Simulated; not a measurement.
# C4H11In: one molecule under many settings

How do the results and run time of C4H11In respond when the settings are drawn wide?

Computed with an electronic-structure code, Gaussian basis. Level: the settings change from run to run.

## 1. The geometry

An earlier PBE0-D4 in a triple-zeta def2 set relaxation fixed the geometry. In takes a core potential in def2 sets; no spin-orbit term is included.

16 atoms, charge 0, spin multiplicity 1.

Atoms are counted from 1 here; the program's logs count them from 0.

Bond lengths: C1–C2 1.521 Å, C1–H6 1.094 Å, C1–H7 1.100 Å, C1–H8 1.094 Å, C2–C3 1.525 Å, C2–C4 1.523 Å, C2–In5 2.194 Å, C3–H9 1.094 Å, C3–H10 1.095 Å, C3–H11 1.101 Å, C4–H12 1.094 Å, C4–H13 1.101 Å, C4–H14 1.095 Å, In5–H15 1.734 Å, In5–H16 1.736 Å. Angles: C2–C1–H6 112.2°, C2–C1–H7 110.2°, C2–C1–H8 112.2°, H6–C1–H7 107.3°, H6–C1–H8 107.5°, H7–C1–H8 107.1°, C1–C2–C3 109.7°, C1–C2–C4 109.9°, C1–C2–In5 111.0°, C3–C2–C4 109.3°, C3–C2–In5 107.7°, C4–C2–In5 109.2°, C2–C3–H9 112.3°, C2–C3–H10 112.5°, C2–C3–H11 110.0°, H9–C3–H10 108.0°, H9–C3–H11 107.0°, H10–C3–H11 106.7° and more.

## 2. BLYP/STO-3G

in.yaml reads:

```yaml
crystal:
  periodic: [false, false, false]
  atoms:
    - {symbol: C, position_ang: [0.145945, 0.911005, -1.259997]}
    - {symbol: C, position_ang: [0.029713, -0.011586, -0.055830]}
    - {symbol: C, position_ang: [1.379503, -0.114269, 0.645626]}
    - {symbol: C, position_ang: [-0.412094, -1.398226, -0.505233]}
    - {symbol: In, position_ang: [-1.417172, 0.771574, 1.396058]}
    - {symbol: H, position_ang: [0.466033, 1.918427, -0.979655]}
    - {symbol: H, position_ang: [0.888560, 0.517848, -1.970489]}
    - {symbol: H, position_ang: [-0.799728, 1.005645, -1.801554]}
    - {symbol: H, position_ang: [1.345852, -0.774835, 1.517462]}
    - {symbol: H, position_ang: [1.755218, 0.860221, 0.974224]}
    - {symbol: H, position_ang: [2.131743, -0.528504, -0.042795]}
    - {symbol: H, position_ang: [-0.507948, -2.094073, 0.333242]}
    - {symbol: H, position_ang: [0.327821, -1.824662, -1.199388]}
    - {symbol: H, position_ang: [-1.369636, -1.378828, -1.035250]}
    - {symbol: H, position_ang: [-2.064897, 2.374383, 1.257242]}
    - {symbol: H, position_ang: [-1.898921, -0.234120, 2.726327]}
basis:
  gaussian: {orbitals: STO-3G}
hamiltonian: {xc: {name: BLYP}}
```

Launch:

```
> dft run in.yaml --threads 4 --pin off --events-out ev --progress --plain --max-ram 11315MiB
```

Log:

```text
Functional definition: BLYP
  name "BLYP"
  cite "Becke, Phys. Rev. A 38, 3098 (1988) doi:10.1103/PhysRevA.38.3098"
  cite "Lee, Yang & Parr, Phys. Rev. B 37, 785 (1988) doi:10.1103/PhysRevB.37.785"
  parameter beta = 0.0042
  parameter a = 0.04918
  parameter b = 0.132
  parameter c = 0.2533
  parameter d = 0.349
  exchange = b88_x(beta = beta)
  correlation = lyp_c(a = a, b = b, c = c, d = d)
805 factors; integrals over basis functions are off by at most 5.9e-5 eV
mean field evaluation 1: about -158958.8029 eV, gradient 2.7e1 eV
mean field evaluation 2: about -158959.6433 eV, gradient 2.1e1 eV
mean field evaluation 4: about -158961.6525 eV, gradient 1.9e0 eV
mean field evaluation 8: about -158961.4867 eV, gradient 5.1e-2 eV
mean field -158961.48668401 eV, -5841.7268876719 hartree, gradient 1.3e-5 eV, S^2 0.000000; 0 other end points of the search recorded, 0 dependent functions left out
reference -158961.48698568 eV, -5841.7268987579 hartree; 42, 42 occupied and 16, 16 virtual orbitals, 805 factors
Total energy: -158961.48698568 eV, -5841.7268987579 hartree
```

It took 0.95 s on 4 threads of Arm Neoverse V1, shared host.

## 3. HF/def2-TZVP

Options: atoms shaken by 0.03 Å, relativity set to scalar.

in.yaml reads:

```yaml
crystal:
  periodic: [false, false, false]
  atoms:
    - {symbol: C, position_ang: [0.073189, 0.959408, -1.233798]}
    - {symbol: C, position_ang: [0.061520, -0.005981, -0.064777]}
    - {symbol: C, position_ang: [1.368071, -0.044210, 0.643101]}
    - {symbol: C, position_ang: [-0.422192, -1.434203, -0.505027]}
    - {symbol: In, position_ang: [-1.389767, 0.754815, 1.393108]}
    - {symbol: H, position_ang: [0.471306, 1.902782, -0.939279]}
    - {symbol: H, position_ang: [0.806379, 0.526400, -1.957271]}
    - {symbol: H, position_ang: [-0.859600, 0.995670, -1.830033]}
    - {symbol: H, position_ang: [1.316085, -0.770877, 1.536456]}
    - {symbol: H, position_ang: [1.743900, 0.864346, 0.932545]}
    - {symbol: H, position_ang: [2.132180, -0.510089, -0.014426]}
    - {symbol: H, position_ang: [-0.455446, -2.112227, 0.328786]}
    - {symbol: H, position_ang: [0.352341, -1.788722, -1.175088]}
    - {symbol: H, position_ang: [-1.399071, -1.352076, -1.057867]}
    - {symbol: H, position_ang: [-2.077531, 2.361268, 1.257738]}
    - {symbol: H, position_ang: [-1.926890, -0.229240, 2.686508]}
basis:
  gaussian: {orbitals: def2-TZVP}
hamiltonian: {xc: {name: HF}, pseudopotentials: {relativity: scalar}}
```

Same command.

Log:

```text
Functional definition: HF
  name "HF"
  cite "Fock, Z. Phys. 61, 126 (1930) doi:10.1007/BF01340294"
  parent pbe
  exchange = exact_x
  correlation = 0
1960 factors; their error is unknown
mean field evaluation 1: about -9440.6881 eV, gradient 4.2e1 eV
mean field evaluation 2: about -9444.4609 eV, gradient 2.2e1 eV
mean field evaluation 4: about -9445.7920 eV, gradient 1.4e0 eV
mean field evaluation 8: about -9446.0136 eV, gradient 8.0e-1 eV
mean field -9446.01430186 eV, -347.1346228550 hartree, gradient 6.7e-5 eV, S^2 0.000000; 0 other end points of the search recorded, 0 dependent functions left out
reference -9446.01430186 eV, -347.1346228550 hartree; 28, 28 occupied and 212, 212 virtual orbitals, 1960 factors
Total energy: -9446.01430186 eV, -347.1346228550 hartree
Relativity: scalar
```

Wall time 1.6 s (4 threads of Arm Neoverse V1, shared host); peak memory 0.53 GiB.

## 4. B2PLYP/ANO-RCC-VTZP

in.yaml reads:

```yaml
crystal:
  periodic: [false, false, false]
  atoms:
    - {symbol: C, position_ang: [0.145945, 0.911005, -1.259997]}
    - {symbol: C, position_ang: [0.029713, -0.011586, -0.055830]}
    - {symbol: C, position_ang: [1.379503, -0.114269, 0.645626]}
    - {symbol: C, position_ang: [-0.412094, -1.398226, -0.505233]}
    - {symbol: In, position_ang: [-1.417172, 0.771574, 1.396058]}
    - {symbol: H, position_ang: [0.466033, 1.918427, -0.979655]}
    - {symbol: H, position_ang: [0.888560, 0.517848, -1.970489]}
    - {symbol: H, position_ang: [-0.799728, 1.005645, -1.801554]}
    - {symbol: H, position_ang: [1.345852, -0.774835, 1.517462]}
    - {symbol: H, position_ang: [1.755218, 0.860221, 0.974224]}
    - {symbol: H, position_ang: [2.131743, -0.528504, -0.042795]}
    - {symbol: H, position_ang: [-0.507948, -2.094073, 0.333242]}
    - {symbol: H, position_ang: [0.327821, -1.824662, -1.199388]}
    - {symbol: H, position_ang: [-1.369636, -1.378828, -1.035250]}
    - {symbol: H, position_ang: [-2.064897, 2.374383, 1.257242]}
    - {symbol: H, position_ang: [-1.898921, -0.234120, 2.726327]}
basis:
  gaussian: {orbitals: ANO-RCC-VTZP}
hamiltonian: {xc: {name: B2PLYP}}
```

Launched as before.

Log:

```text
Functional definition: B2PLYP
  name "B2PLYP"
  cite "Grimme, J. Chem. Phys. 124, 034108 (2006) doi:10.1063/1.2148954"
  cite "Becke, Phys. Rev. A 38, 3098 (1988) doi:10.1103/PhysRevA.38.3098"
  cite "Lee, Yang & Parr, Phys. Rev. B 37, 785 (1988) doi:10.1103/PhysRevB.37.785"
  parameter a = 0.53
  parameter c = 0.27
  exchange = (1 - a)*b88_x + a*exact_x
  correlation = (1 - c)*lyp_c + c*(mp2_os + mp2_ss)
2099 factors; integrals over basis functions are off by at most 1.0e-3 eV
mean field evaluation 1: about -164318.8142 eV, gradient 6.1e1 eV
mean field evaluation 2: about -164319.0287 eV, gradient 6.1e1 eV
mean field evaluation 4: about -164327.8202 eV, gradient 9.3e0 eV
mean field evaluation 8: about -164328.0098 eV, gradient 4.1e-1 eV
mean field evaluation 16: about -164328.0103 eV, gradient 2.0e-4 eV
mean field -164328.01025232 eV, -6038.9429912470 hartree, gradient 7.1e-6 eV, S^2 0.000000; 0 other end points of the search recorded, 0 dependent functions left out
22 core orbitals not correlated: weight in the atoms' cores, before any rotation towards them, 1.000 or more for the frozen orbitals, at most 0.000 for the correlated occupied ones
reference -164328.01050012 eV, -6038.9430003533 hartree; 20, 20 occupied and 300, 300 virtual orbitals, 2099 factors
second order -39.80900780 eV of doubles, -0.00000000 eV of singles
Total energy: -164338.75893223 eV, -6039.3379979477 hartree
Relativity: scalar
```

It took 43 s on 4 threads of Arm Neoverse V1, shared host; peak memory 1.9 GiB.

## 5. LC-wPBE/def2-SVPD

Options: relativity set to scalar, high accuracy.

in.yaml: that of step 4 with these lines changed.

```diff
@@ -20,3 +20,4 @@
 basis:
-  gaussian: {orbitals: ANO-RCC-VTZP}
-hamiltonian: {xc: {name: B2PLYP}}
+  gaussian: {orbitals: def2-SVPD}
+hamiltonian: {xc: {name: LC-wPBE}, pseudopotentials: {relativity: scalar}}
+accuracy: high
```

The command is unchanged.

Log:

```text
Functional definition: LC-wPBE
  name "LC-wPBE"
  cite "Vydrov & Scuseria, J. Chem. Phys. 125, 234109 (2006) doi:10.1063/1.2409292"
  cite "Heyd & Scuseria, J. Chem. Phys. 120, 7274 (2004) doi:10.1063/1.1668634"
  cite "Ernzerhof & Perdew, J. Chem. Phys. 109, 3313 (1998) doi:10.1063/1.476928"
  cite "Perdew, Burke & Ernzerhof, Phys. Rev. Lett. 77, 3865 (1996) doi:10.1103/PhysRevLett.77.3865"
  parent pbe
  parameter omega = 0.4/bohr
  exchange = pbe_x_sr(omega) + exact_x_lr(omega)
  correlation = pbe_c
4272 factors; integrals over basis functions are off by at most 3.1e-9 eV
1124 factors; integrals over basis functions are off by at most 2.3e-9 eV
mean field evaluation 1: about -9492.8478 eV, gradient 4.2e1 eV
mean field evaluation 2: about -9494.8048 eV, gradient 3.3e1 eV
mean field evaluation 4: about -9497.4542 eV, gradient 1.9e0 eV
mean field evaluation 8: about -9497.4728 eV, gradient 6.7e-2 eV
mean field evaluation 16: about -9497.4728 eV, gradient 1.4e-5 eV
mean field -9497.47278442 eV, -349.0256872090 hartree, gradient 3.6e-8 eV, S^2 0.000000; 0 other end points of the search recorded, 0 dependent functions left out
reference -9497.47278442 eV, -349.0256872090 hartree; 28, 28 occupied and 172, 172 virtual orbitals, 4272 factors
Total energy: -9497.47278442 eV, -349.0256872090 hartree
Relativity: scalar
```

It took 16 s on 4 threads of Arm Neoverse V1, shared host; peak memory 1.6 GiB.

## 6. CAM-B3LYP/def2-mTZVPP

This run has atoms shaken by 0.03 Å.

in.yaml reads:

```yaml
crystal:
  periodic: [false, false, false]
  atoms:
    - {symbol: C, position_ang: [0.163119, 0.916795, -1.235632]}
    - {symbol: C, position_ang: [0.043095, 0.012398, -0.025981]}
    - {symbol: C, position_ang: [1.381560, -0.050535, 0.614665]}
    - {symbol: C, position_ang: [-0.436311, -1.452258, -0.503586]}
    - {symbol: In, position_ang: [-1.472990, 0.773214, 1.415085]}
    - {symbol: H, position_ang: [0.442577, 1.909028, -1.007485]}
    - {symbol: H, position_ang: [0.838868, 0.533161, -1.962723]}
    - {symbol: H, position_ang: [-0.765693, 1.012049, -1.772101]}
    - {symbol: H, position_ang: [1.310257, -0.759672, 1.538728]}
    - {symbol: H, position_ang: [1.811259, 0.838615, 0.960673]}
    - {symbol: H, position_ang: [2.138720, -0.519296, -0.038230]}
    - {symbol: H, position_ang: [-0.526436, -2.062315, 0.343406]}
    - {symbol: H, position_ang: [0.316835, -1.887692, -1.218295]}
    - {symbol: H, position_ang: [-1.381921, -1.362008, -1.046725]}
    - {symbol: H, position_ang: [-2.078490, 2.376321, 1.254772]}
    - {symbol: H, position_ang: [-1.893532, -0.218777, 2.712544]}
basis:
  gaussian: {orbitals: def2-mTZVPP}
hamiltonian: {xc: {name: CAM-B3LYP}}
output: {forces: true}
```

Same command.

Log:

```text
Functional definition: CAM-B3LYP
  name "CAM-B3LYP"
  cite "Yanai, Tew & Handy, Chem. Phys. Lett. 393, 51 (2004) doi:10.1016/j.cplett.2004.06.011"
  cite "Iikura, Tsuneda, Yanai & Hirao, J. Chem. Phys. 115, 3540 (2001) doi:10.1063/1.1383587"
  cite "Becke, Phys. Rev. A 38, 3098 (1988) doi:10.1103/PhysRevA.38.3098"
  cite "Lee, Yang & Parr, Phys. Rev. B 37, 785 (1988) doi:10.1103/PhysRevB.37.785"
  cite "Vosko, Wilk & Nusair, Can. J. Phys. 58, 1200 (1980) doi:10.1139/p80-159"
  parameter alpha = 0.19
  parameter beta = 0.46
  parameter omega = 0.33/bohr
  parameter ac = 0.81
  # Exact exchange under (alpha + beta erf(omega r))/r, Becke's under what is left of 1/r.
  exchange = (1 - alpha - beta)*b88_x + beta*b88_x_sr(omega) + alpha*exact_x + beta*exact_x_lr(omega)
  correlation = (1 - ac)*vwn5_c + ac*lyp_c
1664 factors; integrals over basis functions are off by at most 1.3e-3 eV
481 factors; integrals over basis functions are off by at most 7.1e-6 eV
mean field evaluation 1: about -9488.2465 eV, gradient 6.4e1 eV
mean field evaluation 2: about -9484.3080 eV, gradient 7.4e1 eV
mean field evaluation 4: about -9497.9543 eV, gradient 3.7e0 eV
mean field evaluation 8: about -9498.1850 eV, gradient 1.1e-1 eV
mean field evaluation 16: about -9498.1850 eV, gradient 7.1e-5 eV
mean field -9498.18504951 eV, -349.0518624684 hartree, gradient 7.1e-5 eV, S^2 0.000000; 0 other end points of the search recorded, 0 dependent functions left out
the calculation of the forces begins
reference -9498.18521551 eV, -349.0518685687 hartree; 28, 28 occupied and 139, 139 virtual orbitals, 1664 factors
Total energy: -9498.18521551 eV, -349.0518685687 hartree
Atom 0 at     0.163119     0.916795    -1.235632 Å, force    -1.256877    -0.556266    -0.092062 eV/Å
Atom 1 at     0.043095     0.012398    -0.025981 Å, force    -1.195194    -0.698819    -1.040522 eV/Å
Atom 2 at     1.381560    -0.050535     0.614665 Å, force     0.232350    -3.680982     1.870275 eV/Å
Atom 3 at    -0.436311    -1.452258    -0.503586 Å, force     1.345370     2.468868    -1.240882 eV/Å
Atom 4 at    -1.472990     0.773214     1.415085 Å, force     0.567377     0.187704    -0.522171 eV/Å
Atom 5 at     0.442577     1.909028    -1.007485 Å, force     0.557223     1.185960     0.479764 eV/Å
Atom 6 at     0.838868     0.533161    -1.962723 Å, force     0.992336    -0.481845    -0.593499 eV/Å
Atom 7 at    -0.765693     1.012049    -1.772101 Å, force    -0.677114    -0.002252    -0.225310 eV/Å
Atom 8 at     1.310257    -0.759672     1.538728 Å, force     0.388868     1.113063    -1.342124 eV/Å
Atom 9 at     1.811259     0.838615     0.960673 Å, force     0.345572     1.690990     0.449311 eV/Å
Atom 10 at     2.138720    -0.519296    -0.038230 Å, force    -0.204732     0.067820    -0.044624 eV/Å
Atom 11 at    -0.526436    -2.062315     0.343406 Å, force    -0.254721    -1.176578     1.097792 eV/Å
Atom 12 at     0.316835    -1.887692    -1.218295 Å, force    -0.551779     0.320258     0.654827 eV/Å
Atom 13 at    -1.381921    -1.362008    -1.046725 Å, force     0.017901    -0.177491     0.156754 eV/Å
Atom 14 at    -2.078490     2.376321     1.254772 Å, force    -0.094332     0.047786    -0.010715 eV/Å
Atom 15 at    -1.893532    -0.218777     2.712544 Å, force    -0.212250    -0.308217     0.403185 eV/Å
Dipole moment:     0.035841    -0.032425    -0.073674 e Å
```

Run time: 4.7 s. Hardware: 4 threads of Arm Neoverse V1, shared host; peak memory 0.57 GiB.

Largest force 4.135 eV/Å, dipole 0.42 D.

(Continued in part 2 of 2.)
